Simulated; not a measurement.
# Be2B3As2: what a guessed cell relaxes into, part 4 of 4

The task: take a trial cell of Be2B3As2 to zero force and stress.

DFT PBE, scalar-relativistic, plane waves, PAW. The steps go on from the part before.

**5. Changing settings: occupations.width 0.3**

File input.yaml:

```yaml
crystal:
  lattice:
    - [3.2592573733, 0.0, 0.0]
    - [-1.6296286866, 2.8225996828, 0.0]
    - [0.0, 0.0, 10.1138345716]
  atoms:
    - { symbol: Be, position: [0.3333333333, 0.6666666667, 0.575735053] }
    - { symbol: Be, position: [0.6666666667, 0.3333333333, 0.424264947] }
    - { symbol: B, position: [0.3333333333, 0.6666666667, 0.7623601228] }
    - { symbol: B, position: [0.6666666667, 0.3333333333, 0.2376398772] }
    - { symbol: B, position: [0.0, 0.0, 0.0] }
    - { symbol: As, position: [0.3333333333, 0.6666666667, 0.1597620346] }
    - { symbol: As, position: [0.6666666667, 0.3333333333, 0.8402379654] }
basis:
  ecutwfc: 420
kpoints:
  mp_grid: { grid: [12, 12, 4] }
hamiltonian:
  xc: pbe
scf:
  occupations: { method: gaussian, width: 0.3 }
output:
  forces: true
  eigenvalues: true
  stress: true
```

Run with:

```sh
$ dft run input.yaml --threads 1 --pin off --max-ram 2560MiB --backend cpu --events-out ev --progress --plain --runs-dir out
```

Standard output, shortened:

```text
Warning: RAYON_NUM_THREADS=1 ignored (pool sized by the plan → 1); use --threads N
[...]
Pseudopotentials: kind: paw
Pseudopotential: Be, paw, valence charge 2, recommended cutoff 420 eV (normal), Be.paw
Pseudopotential: B, paw, valence charge 3, recommended cutoff 420 eV (normal), B.paw
Pseudopotential: As, paw, valence charge 15, recommended cutoff 420 eV (normal), As.paw
Functional definition: PBE
[...]
Crystal: 7 atoms, lattice volume = 93.043 Å³
[...]
  atom   4  B      0.00000000    -0.00000000     0.00208292
  atom   5  B      0.00000000     0.00000000     0.00000000
  atom   6  As    -0.00000000    -0.00000000    -0.01470070
  atom   7  As     0.00000000     0.00000000     0.01470070
[...]
--- Stress (GPa, compression-positive) ---
        0.255967      -0.000000      -0.000000
       -0.000000       0.255967       0.000000
       -0.000000       0.000000      -0.106211
  P = ⅓ Tr σ = 0.1352 GPa (1.352 kbar)
--- Band table (eV; the first three rows and the last of 69) ---
[...]
```

Run time: 7.2 s. Hardware: 1 thread of Intel Xeon Platinum 8488C (Sapphire Rapids), shared host; peak memory 0.49 GiB.

| run | ending | energy change | pressure (GPa) | gap (eV) | force (eV/Å) | cycles | time |
| --- | --- | --- | --- | --- | --- | --- | --- |
| step 4 | converged | 0 | 0.0 | 0.00 | 0.00 | - | 52 s |
| variant | converged | +0.4 meV/atom (σ→0) | 0.1 | 0.00 | 0.01 | 8 | 7.2 s |

Changing the smearing leaves the energy as it was (+0.4 meV/atom).

**6. Results**

What follows sums up all 4 parts. Changes of volume or cell count from the first structure of part 1.

```
                              quantity                                                                        value
symmetry at the end (tolerance 0.05 Å)                                                  space group P-3m1 (No. 164)
                     conventional cell  a = 3.259 Å, b = 3.259 Å, c = 10.114 Å, α = 90.00°, β = 90.00°, γ = 120.00°
                                volume                                                                13.29 Å³/atom
              energy over the elements                                                                +0.99 eV/atom
                       gap on the mesh                                                                 none (metal)
```

**Reading.** The space group P-3m1 (No. 164) is kept, and the volume per atom grows by 33.3 % from the first guess. With a positive formation energy it can't be a ground state. No finished test with a distortion of lower symmetry is shown, so the end may be a saddle point. Where forces pass 15 eV/Å atoms stand far too close, the PAW spheres overlap strongly and those numbers are rough.
